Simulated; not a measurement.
**O: response to strain**

Aim: deform O (zz strain of -1 %) and compute stress, forces and field gradients with LAPW, PAW and all-electron datasets made for the crystal.

Method: DFT PBEsol, scalar-relativistic.

## 1. The starting structure

It takes space group P6_3/mmc (No. 194, hexagonal). Conventional cell: a = 2.561 Å, b = 2.561 Å, c = 6.575 Å, α = 90.00°, β = 90.00°, γ = 120.00°. O (site symmetry 3m) is surrounded by 1 O at 1.17 Å.

As a file:

```
CELL_PARAMETERS angstrom
2.56100 0.00000 0.00000
-1.28050 2.21789 0.00000
0.00000 0.00000 6.57500
ATOMIC_POSITIONS crystal
O 0.33333 0.66667 0.16100
O 0.66667 0.33333 0.66100
O 0.33333 0.66667 0.33900
O 0.66667 0.33333 0.83900
```

Atoms are numbered in the order of the input: O1, O2, O3, O4.

## 2. The deformed structure

Space group P6_3/mmc before, P6_3/mmc after.

## 3. Full-potential LAPW

The input, input.yaml:

```yaml
crystal:
  lattice:
    - [2.5609995414, 0.0, 0.0]
    - [-1.2804997707, 2.2178906619, 0.0]
    - [0.0, 0.0, 6.50925]
  atoms:
    - { symbol: O, position: [0.3333333333, 0.6666666667, 0.161] }
    - { symbol: O, position: [0.6666666667, 0.3333333333, 0.661] }
    - { symbol: O, position: [0.3333333333, 0.6666666667, 0.339] }
    - { symbol: O, position: [0.6666666667, 0.3333333333, 0.839] }
kpoints:
  mp_grid: { grid: [13, 13, 5] }
  band_path:
    path:
      - [0.0, 0.0, 0.0]
      - [0.5, 0.0, 0.0]
      - [0.3333333333, 0.3333333333, 0.0]
      - [0.0, 0.0, 0.0]
      - [0.0, 0.0, 0.5]
      - [0.5, 0.0, 0.5]
      - [0.3333333333, 0.3333333333, 0.5]
      - [0.0, 0.0, 0.5]
      - [0.5, 0.0, 0.5]
    npoints: 5
scf:
  occupations: { method: fermi_dirac, width: 0.03 }
hamiltonian:
  xc: pbesol
  pseudopotentials: { kind: all_electron, lapw: { basis_error: 0.001 } }
output:
  forces: true
  stress: true
  eigenvalues: true
```

Started as:

```console
$ dft run input.yaml --threads 1 --pin off --max-ram 4096MiB --backend cpu --events-out ev --progress --plain --runs-dir out
```

Standard output (excerpt; [...] marks lines left out):

```text
LAPW: plane waves up to 15.891 Å⁻¹, error target 1.0e-3 eV per atom; small_component_spin mean_spin; O in spheres of 0.579 Å, 8 of its electrons in bands, Dirac shells []
[...]
Pseudopotentials: kind: all_electron
Pseudopotential: O, LAPW, valence charge 8, Koelling and Harmon's equation, gaussian nucleus
Functional definition: PBEsol
[...]
Crystal: 4 atoms, lattice volume = 36.973 Å³
Basis set: ecut = 962.1071755913473 eV, 2541 PW (Γ), exchange–correlation at level 2
Bands: 20, of which v1, the nominal top of the filled ones, is band 16 counted from 1 (15 counted from 0)
Symmetry: 24 space group operations
Space group: P63/mmc (ITA 194), of the structure as read, at distance tolerance 3.3e-5 Å
k-points: 63 of 845
[...]
SCF iter   1: F=—  HF=-8156.883694 eV  |F-HF|=—  |Δ(HF+E_count)|=         —  Δρ=7.03e-2  dr2=1.03e0  ethr=3.24e-3  ⟨swp⟩=2.3  Hψ=7878  notcnv=0
[...]
the basis was enlarged: its passes take 95.5 KiB over the memory plan, 1 of 1 planned eigensolver slots
[...]
SCF iter   7: F=-8156.364345 eV  HF=-8156.364345 eV  |F-HF|=6.91e-9  |Δ(HF+E_count)|=   2.85e-9  Δρ=3.15e-6  dr2=1.46e-9  ethr=6.66e-10  ⟨swp⟩=3.1  Hψ=3480  notcnv=0
[...]
NSCF: frozen V_eff on 41 k-points
SCF converged after 7 iterations
Free energy (F): -8156.364345 eV
[...]
E sigma→0 (E₀):  -8156.360316 eV
Entropy (-TS):   -0.008058 eV (-2.015 meV/atom)
Fermi energy:    5.130898 eV
[...]
--- Forces (eV/Å), atoms counted from 1 ---
  atom   1  O      0.00000000    -0.00000000    -3.89906052
  atom   2  O      0.00000000     0.00000000    -3.89906052
  atom   3  O     -0.00000000    -0.00000000     3.89906052
  atom   4  O      0.00000000     0.00000000     3.89906052
[...]
--- Stress (GPa, compression-positive) ---
       -4.995361      -0.000000       0.000000
        0.000000      -4.995361       0.000000
        0.000000       0.000000      56.766092
  P = ⅓ Tr σ = 15.5918 GPa (155.918 kbar)
--- Band table (eV; the first three rows and the last of 63) ---
  k-point 0: bands = ["-502.5546", "-502.5546", "-502.5506", "-502.5506", "-24.0949", "-23.9480", "-11.0051", "-8.9756", "-5.3417", "-2.2185", "-1.4057", "-1.4057", "-1.2802", "-1.2802", "6.1594", "6.1594", "6.4602", "6.4602", "13.9392", "14.8478"]
[...]
```

Run time: 82 s. Hardware: 1 thread of Arm Neoverse V2, shared host; peak memory 0.66 GiB.

This run gives: pressure 15.59 GPa; no gap; largest force 3.899 eV/Å.

## 4. Frozen-core PAW

The input, input.yaml:

```yaml
crystal:
  lattice:
    - [2.5609995414, 0.0, 0.0]
    - [-1.2804997707, 2.2178906619, 0.0]
    - [0.0, 0.0, 6.50925]
  atoms:
    - { symbol: O, position: [0.3333333333, 0.6666666667, 0.161] }
    - { symbol: O, position: [0.6666666667, 0.3333333333, 0.661] }
    - { symbol: O, position: [0.3333333333, 0.6666666667, 0.339] }
    - { symbol: O, position: [0.6666666667, 0.3333333333, 0.839] }
kpoints:
  mp_grid: { grid: [13, 13, 5] }
scf:
  occupations: { method: fermi_dirac, width: 0.03 }
hamiltonian:
  xc: pbesol
  pseudopotentials: { kind: paw }
output:
  forces: true
  stress: true
  eigenvalues: true
  efg: { contact_densities: true }
```

Started as:

```console
$ dft run input.yaml --threads 1 --pin off --max-ram 4096MiB --backend cpu --events-out ev --progress --plain --runs-dir out
```

Standard output:

```text
Engine: dft
Pseudopotentials: kind: paw
Pseudopotential: O, paw, valence charge 6, recommended cutoff 420 eV (normal)
[... 1 set-up line as earlier in the session ...]
  exchange = pbesol_x
  correlation = pbesol_c
Crystal: 4 atoms, lattice volume = 36.973 Å³
Basis set: ecut = 420 eV, 735 PW (Γ), exchange–correlation on 36×36×90 points (8 copies of the dense FFT grid, shifted against one another)
Bands: 16, of which v1, the nominal top of the filled ones, is band 12 counted from 1 (11 counted from 0)
[... 2 set-up lines as earlier in the session ...]
k-points: 63 of 845
Non-local potential: O, projectors of the file, l = 0: 2, l = 1: 2, l = 2: 1
PAW form: soft (Blöchl's): semilocal exchange-correlation on the pseudo side does not see the compensation charge
PAW frozen core: O, regenerated for the run's functional, and the local potential with it (the file was generated under x = pbe(κ = 0.804, μ = 0.2195149727645171), c = pbe(β = 0.06672455060314922))
PAW one-centre angular grid: O, 110 points (default); XC on 64 Gauss nodes
Initial density: superposition of atomic densities (neutral atoms: chi_scale 0, normalization atom), corrected by the library's trained network
Initial wavefunctions: pseudopotential atomic-orbital guess
Functional: x = pbesol(κ = 0.804, μ = 0.12345679012345678), c = pbesol(β = 0.046)
SCF iter   1: F=—  HF=-2232.597151 eV  |F-HF|=—  |Δ(HF+E_count)|=         —  Δρ=1.77e-2  dr2=7.29e-2  ethr=1.77e-3  ⟨swp⟩=5.3  Hψ=4872  notcnv=0
preconditioner: auto → none  [metal: Δε(μ)=0.044 eV  Ē_g=17.218 eV  σ=0.030 eV  W_gap=0.32  n_scr=4 (ndim 8)  ℏωp=29.9 eV  f_vac=0.001  D(μ)=2.79/eV (n_scr^D=36)  sad-step TF]
SCF iter   2: F=—  HF=-2232.578060 eV  |F-HF|=—  |Δ(HF+E_count)|=   1.91e-2  Δρ=7.56e-3  dr2=1.70e-2  ethr=3.04e-4  ⟨swp⟩=2.8  Hψ=2202  notcnv=0  defer=11
SCF iter   3: F=—  HF=-2232.574134 eV  |F-HF|=—  |Δ(HF+E_count)|=   3.93e-3  Δρ=1.20e-3  dr2=3.18e-4  ethr=7.08e-5  ⟨swp⟩=2.0  Hψ=1869  notcnv=0  defer=11
SCF iter   4: F=—  HF=-2232.574257 eV  |F-HF|=—  |Δ(HF+E_count)|=   1.23e-4  Δρ=3.14e-4  dr2=2.56e-5  ethr=1.33e-6  ⟨swp⟩=2.0  Hψ=1746  notcnv=0  defer=11
SCF iter   5: F=—  HF=-2232.574268 eV  |F-HF|=—  |Δ(HF+E_count)|=   1.15e-5  Δρ=4.67e-5  dr2=2.37e-7  ethr=1.07e-7  ⟨swp⟩=2.0  Hψ=1528  notcnv=0  defer=11
SCF iter   6: F=-2232.574268 eV  HF=-2232.574269 eV  |F-HF|=6.34e-9  |Δ(HF+E_count)|=   1.28e-7  Δρ=8.64e-6  dr2=9.90e-9  ethr=4.17e-10  ⟨swp⟩=5.4  Hψ=4265  notcnv=0
SCF 1 converged in 6 iterations: F = -2232.574268 eV  dr2 = 9.90e-9
SCF converged after 6 iterations
Free energy (F): -2232.574268 eV
Harris-Foulkes:  -2232.574269 eV  (|F-HF|=6.34e-9)
Internal energy: -2232.566156 eV  (E = F + TS)
E sigma→0 (E₀):  -2232.570212 eV
Entropy (-TS):   -0.008113 eV (-2.028 meV/atom)
Fermi energy:    5.034563 eV
--- Per-component energies (eV) ---
  E_band       = -152.702492
  E_kinetic    = 688.907666
  E_local      = -1474.863569  (includes V_loc(G=0)·N_el)
  E_nonlocal   = 196.256876
  E_hartree    = 470.431363
  E_xc         = -284.267372
  E_vxc        = -364.287101  (∫ρ·V_xc dr)
  E_paw        = -606.529326  (= ΣΔE_a)
  E_vpaw       = -139.590874  (= ΣTr[D̂ρ^β])
  E_aug_tail   = 0.009328  (compensation charges beyond the density's cutoff)
  E_ewald      = -1222.652273
  E_core_change = 0.141152  (= ΣΔE_core)
  E_smearing   = -0.008113  (= −TS)
  E_closure    = 0.000000  (closes the sum)
  Σ components = -2232.574268   (vs F -2232.574268, Δ=0.00e0)
--- Forces (eV/Å), atoms counted from 1 ---
  atom   1  O     -0.00000000     0.00000000    -3.68780001
  atom   2  O      0.00000000    -0.00000000    -3.68780001
  atom   3  O     -0.00000000     0.00000000     3.68780001
  atom   4  O      0.00000000    -0.00000000     3.68780001
  max |Σ_I F_I| component: 3.47e-18 eV/Å
--- Stress (GPa, compression-positive) ---
       -4.999522       0.000000       0.000000
        0.000000      -4.999522       0.000000
        0.000000       0.000000      54.787976
  P = ⅓ Tr σ = 14.9296 GPa (149.296 kbar)
--- PAW observables at the nuclei: V_zz in 10²¹ V/m², potentials from the cell's mean, atoms counted from 1 ---
  atom   1  O  V_zz =   +10.654262   η = 0.0000   by run symmetry: allowed
            electrostatic potential = -615.377955 V   contact ρ = 2150.303577 e/Å³
  atom   2  O  V_zz =   +10.654262   η = 0.0000   by run symmetry: allowed
            electrostatic potential = -615.377955 V   contact ρ = 2150.303577 e/Å³
  atom   3  O  V_zz =   +10.654262   η = 0.0000   by run symmetry: allowed
            electrostatic potential = -615.377955 V   contact ρ = 2150.303577 e/Å³
  atom   4  O  V_zz =   +10.654262   η = 0.0000   by run symmetry: allowed
            electrostatic potential = -615.377955 V   contact ρ = 2150.303577 e/Å³
--- Band table (eV; the first three rows and the last of 63) ---
  k-point 0: bands = ["-24.1918", "-24.0462", "-11.0832", "-9.0519", "-5.3969", "-2.2591", "-1.5024", "-1.5024", "-1.3762", "-1.3762", "6.0635", "6.0635", "6.3594", "6.3594", "13.8008", "14.7634"]
  k-point 1: bands = ["-24.1784", "-24.0605", "-10.9450", "-9.3530", "-5.0037", "-2.5197", "-1.4906", "-1.4906", "-1.3886", "-1.3886", "6.0917", "6.0917", "6.3313", "6.3313", "13.9864", "14.9338"]
  k-point 2: bands = ["-24.1426", "-24.0977", "-10.5504", "-9.9671", "-4.1381", "-3.2162", "-1.4595", "-1.4595", "-1.4202", "-1.4202", "6.1655", "6.1655", "6.2562", "6.2562", "14.3377", "14.6671"]
  k-point 62: bands = ["-23.2573", "-23.2533", "-8.7245", "-8.6605", "-4.4075", "-4.2983", "-3.8257", "-3.7626", "-2.7250", "-2.6708", "3.7317", "3.9934", "4.3194", "4.4473", "16.4160", "16.5035"]
```

It took 1.9 s on 1 thread of Arm Neoverse V2, shared host; peak memory 0.3 GiB.

Read from it: pressure 14.93 GPa; no gap; largest force 3.688 eV/Å; Vzz O1 10.65 (η = 0.00) (10²¹ V/m²).

## 5. All-electron PAW on datasets made for the crystal

Edit input.yaml of step 4 so:

```diff
@@ -16,3 +16,3 @@
   xc: pbesol
-  pseudopotentials: { kind: paw }
+  pseudopotentials: { kind: all_electron, datasets: crystal }
 output:
```

Started as:

```console
$ dft run input.yaml --threads 1 --pin off --max-ram 4096MiB --backend cpu --events-out ev --progress --plain --runs-dir out
```

Standard output:

```text
hamiltonian.pseudopotentials.datasets: crystal makes datasets for this crystal and solves the spheres of its atoms anew in each pass: cutoff 1060.0 eV, the density's 4240.0 eV; for an error of 0.50 meV an atom under PBE, 2.0 meV for the cell; an energy difference from a run of another recipe may be off by several times the error for the cell, under r2SCAN by more, where some 0.1 meV an atom stays at smaller errors; O in spheres of 0.577 Å, 6 of its electrons in bands
[... 2 set-up lines as earlier in the session ...]
Pseudopotential: O, paw, valence charge 6, recommended cutoff 1060 eV (normal), Koelling and Harmon's equation, gaussian nucleus
[... 3 set-up lines as earlier in the session ...]
Crystal: 4 atoms, lattice volume = 36.973 Å³
Basis set: ecut = 1060 eV, 2879 PW (Γ), exchange–correlation on 60×60×144 points (8 copies of the dense FFT grid, shifted against one another)
Bands: 16, of which v1, the nominal top of the filled ones, is band 12 counted from 1 (11 counted from 0)
[... 2 set-up lines as earlier in the session ...]
k-points: 63 of 845
Non-local potential: O, projectors of the file, l = 0: 1, l = 1: 1
[... 1 set-up line as earlier in the session ...]
PAW one-centre angular grid: O, 110 points (default); XC on its mesh's 1761 points in the sphere
Initial density: superposition of atomic densities (neutral atoms: chi_scale 0, normalization atom)
[... 2 set-up lines as earlier in the session ...]
iter 1 solved again at ethr=5.81e-3 eV; its pass at ethr=1.00e-1 eV (dr2=1.39e0 eV) is discarded
SCF iter   1: F=—  HF=-8156.818390 eV  |F-HF|=—  |Δ(HF+E_count)|=         —  Δρ=8.96e-2  dr2=1.21e0  ethr=5.81e-3  ⟨swp⟩=3.0  Hψ=5569  notcnv=0
preconditioner: auto → none  [metal: Δε(μ)=0.020 eV  Ē_g=17.227 eV  σ=0.030 eV  W_gap=0.16  n_scr=4 (ndim 8)  ℏωp=29.9 eV  f_vac=0.001  D(μ)=2.75/eV (n_scr^D=36)  sad-step TF]
SCF iter   2: F=—  HF=-8156.487030 eV  |F-HF|=—  |Δ(HF+E_count)|=   3.31e-1  Δρ=4.41e-2  dr2=3.59e-1  ethr=5.04e-3  ⟨swp⟩=2.1  Hψ=2022  notcnv=0
iter 3 solved again at ethr=3.00e-5 eV; its pass at ethr=1.50e-3 eV (dr2=7.19e-3 eV) is discarded
SCF iter   3: F=—  HF=-8156.366555 eV  |F-HF|=—  |Δ(HF+E_count)|=   1.20e-1  Δρ=6.82e-3  dr2=7.96e-3  ethr=3.00e-5  ⟨swp⟩=2.9  Hψ=5413  notcnv=0  defer=24
SCF iter   4: F=—  HF=-8156.365919 eV  |F-HF|=—  |Δ(HF+E_count)|=   6.36e-4  Δρ=2.77e-3  dr2=2.05e-3  ethr=3.00e-5  ⟨swp⟩=4.0  Hψ=2935  notcnv=0  defer=8
SCF iter   5: F=—  HF=-8156.366304 eV  |F-HF|=—  |Δ(HF+E_count)|=   3.85e-4  Δρ=5.67e-4  dr2=3.54e-5  ethr=8.52e-6  ⟨swp⟩=3.2  Hψ=2846  notcnv=0  defer=6
SCF iter   6: F=—  HF=-8156.366270 eV  |F-HF|=—  |Δ(HF+E_count)|=   3.43e-5  Δρ=7.21e-5  dr2=6.65e-7  ethr=1.47e-7  ⟨swp⟩=3.2  Hψ=2456  notcnv=0
SCF iter   7: F=-8156.366273 eV  HF=-8156.366273 eV  |F-HF|=5.08e-8  |Δ(HF+E_count)|=   3.19e-6  Δρ=1.40e-5  dr2=2.32e-8  ethr=2.77e-9  ⟨swp⟩=3.0  Hψ=2245  notcnv=0
SCF 1 converged in 7 iterations: F = -8156.366273 eV  dr2 = 2.32e-8
  Residual-converged pass: ⟨swp⟩=4.1  Hψ=2598  notcnv=0  max |occ|·‖R‖ = 6.7e-6 eV (tolerance 6.7e-6 eV)  dr2=2.40e-8  dr2_onsite=2.98e-8  max |Δocc| = 1.3e-9
SCF converged after 7 iterations
Free energy (F): -8156.366273 eV
Harris-Foulkes:  -8156.366272 eV  (|F-HF|=5.08e-8)
Internal energy: -8156.358214 eV  (E = F + TS)
E sigma→0 (E₀):  -8156.362243 eV
Entropy (-TS):   -0.008058 eV (-2.015 meV/atom)
Past the cutoff: the bands carry plane waves up to 1.75 times it, of which those up to 1.5 times it add -0.000103 eV an atom, each by itself; the spheres take 0.000170 eV an atom off the energy for waves past 1.75 times it
By the cutoff:   a pressure is off by up to 0.008 GPa (1.2 times the spheres' own share and the shells' term, over an atom's volume, and 0.004 GPa: a bound that held against runs at twice the plane waves)
Past the cutoffs: a stress includes 0.0017 GPa for waves and charges beyond them, in addition to the slope of what the spheres take
In the spheres:  the bands' charges fall short by 1.7e-7 e at most (sound up to 1e-3)
Fermi energy:    5.130770 eV
--- Per-component energies (eV) ---
  The terms above E_closure are by the made datasets' own strengths, without shells solved beside the bands.
--- Forces (eV/Å), atoms counted from 1 ---
  atom   1  O     -0.00000000     0.00000000    -3.89989719
  atom   2  O     -0.00000000    -0.00000000    -3.89989719
  atom   3  O     -0.00000000     0.00000000     3.89989719
  atom   4  O     -0.00000000    -0.00000000     3.89989719
  max |Σ_I F_I| component: 1.62e-17 eV/Å
--- Stress (GPa, compression-positive) ---
       -4.986191       0.000000       0.000000
        0.000000      -4.986191       0.000000
        0.000000       0.000000      56.769183
  P = ⅓ Tr σ = 15.5989 GPa (155.989 kbar)
--- PAW observables at the nuclei: V_zz in 10²¹ V/m², potentials from the cell's mean, atoms counted from 1 ---
  atom   1  O  V_zz =   +10.080728   η = 0.0000   by run symmetry: allowed
            electrostatic potential = -614.597406 V   contact ρ = 2150.825362 e/Å³
  atom   2  O  V_zz =   +10.080728   η = 0.0000   by run symmetry: allowed
            electrostatic potential = -614.597406 V   contact ρ = 2150.825362 e/Å³
  atom   3  O  V_zz =   +10.080728   η = 0.0000   by run symmetry: allowed
            electrostatic potential = -614.597406 V   contact ρ = 2150.825362 e/Å³
  atom   4  O  V_zz =   +10.080728   η = 0.0000   by run symmetry: allowed
            electrostatic potential = -614.597406 V   contact ρ = 2150.825362 e/Å³
--- Band table (eV; the first three rows and the last of 63) ---
  k-point 0: bands = ["-24.0950", "-23.9480", "-11.0051", "-8.9756", "-5.3418", "-2.2185", "-1.4058", "-1.4058", "-1.2803", "-1.2803", "6.1592", "6.1592", "6.4600", "6.4600", "13.9391"]
  k-point 1: bands = ["-24.0813", "-23.9624", "-10.8671", "-9.2767", "-4.9499", "-2.4777", "-1.3941", "-1.3941", "-1.2926", "-1.2926", "6.1880", "6.1880", "6.4313", "6.4313", "14.1130"]
  k-point 2: bands = ["-24.0452", "-23.9998", "-10.4729", "-9.8904", "-4.0871", "-3.1695", "-1.3633", "-1.3633", "-1.3245", "-1.3245", "6.2632", "6.2632", "6.3561", "6.3561", "14.4394"]
  k-point 62: bands = ["-23.1584", "-23.1543", "-8.6456", "-8.5816", "-4.3200", "-4.2103", "-3.7375", "-3.6746", "-2.6797", "-2.6266", "3.8246", "4.0878", "4.4139", "4.5429", "16.6117"]
```

Wall time 19 s (1 thread of Arm Neoverse V2, shared host); peak memory 0.69 GiB.

In short: pressure 15.60 GPa; no gap; largest force 3.900 eV/Å; Vzz O1 10.08 (η = 0.00) (10²¹ V/m²).

## 6. Stress and forces compared

Stress (GPa, compression positive):

```csv
method,xx,yy,zz,yz,xz,xy
LAPW,-5.00,-5.00,56.77,0.00,0.00,0.00
PAW,-5.00,-5.00,54.79,0.00,0.00,0.00
crystal datasets,-4.99,-4.99,56.77,0.00,0.00,0.00
```

Forces (eV/Å):

```csv
atom,LAPW x,LAPW y,LAPW z,PAW x,PAW y,PAW z,crystal datasets x,crystal datasets y,crystal datasets z
O1,0.000,0.000,-3.899,0.000,0.000,-3.688,0.000,0.000,-3.900
O2,0.000,0.000,-3.899,0.000,0.000,-3.688,0.000,0.000,-3.900
O3,0.000,0.000,3.899,0.000,0.000,3.688,0.000,0.000,3.900
O4,0.000,0.000,3.899,0.000,0.000,3.688,0.000,0.000,3.900
```

| method | pressure (GPa) | largest force (eV/Å) | Vzz O1 (10²¹ V/m²) | SCF cycles, by the record's count |
| --- | --- | --- | --- | --- |
| LAPW | 15.59 | 3.899 | – | 7 |
| PAW | 14.93 | 3.688 | 10.65 | 6 |
| crystal datasets | 15.60 | 3.900 | 10.08 | 7 |

## 7. Outcome

| quantity | value |
| --- | --- |
| pressure | LAPW 15.59, PAW 14.93, crystal datasets 15.60 GPa |
| largest shear or deviatoric stress (LAPW) | 41.17 GPa |

The largest part of the stress beyond the pressure is 41.17 GPa in size, in the zz component; the atoms are carried along and not relaxed. No run of the undeformed cell stands beside it, so pressure and stress hold what the given cell had before the change, as far as its symmetry allows. PAW: stress within 1.98 GPa of LAPW, forces within 212 meV/Å. Crystal datasets: stress within 0.01 GPa of LAPW, forces within 1 meV/Å. Solid oxygen carries moments on its molecules; these runs leave spin out.
